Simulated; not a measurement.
**TeAs: the effect of functional**

The system is TeAs.

```xyz
2
Lattice="0.0000 2.9477 2.9477 2.9477 0.0000 2.9477 2.9477 2.9477 0.0000" Properties=species:S:1:pos:R:3 pbc="T T T"
Te    2.9477    2.9477    2.9477
As    0.0000    0.0000    0.0000
```

The cell comes from a database or a generator and needn't be the stable form of this composition.

The cell isn't the ideal one: volume scaled by 0.98.

Alike in all runs:

- Program: an electronic-structure code
- Task: single point
- Potentials or basis: built-in PAW
- k mesh: 8 × 8 × 8
- Occupations: fermi-dirac, width 0.05 eV
- Spin: no spin polarisation

```tsv
functional	cutoff	pressure (GPa)
LDA	420 eV (not typed: the program's choice for these potentials)	-2.7
PBEsol	420 eV (not typed: the program's choice for these potentials)	-1.5
r2SCAN	500 eV (not typed: the program's choice for these potentials)	?
```

Question: What does the run with functional r2SCAN give?

Answer: Pressure 0.3 GPa.

Caveats: the PAW data sets come from PBE, with cores solved anew for the run's functional, which leaves a small shift of forces and pressure.

Wall-clock times with 2 atoms in the input: PBEsol single point, 1.5 s; LDA single point, 1.6 s; r2SCAN single point, 3.9 s. They ran on 2 threads of AMD EPYC 7R43 (Zen 3). This isn't a like-for-like benchmark. The hosts were shared, and the program was a development build.
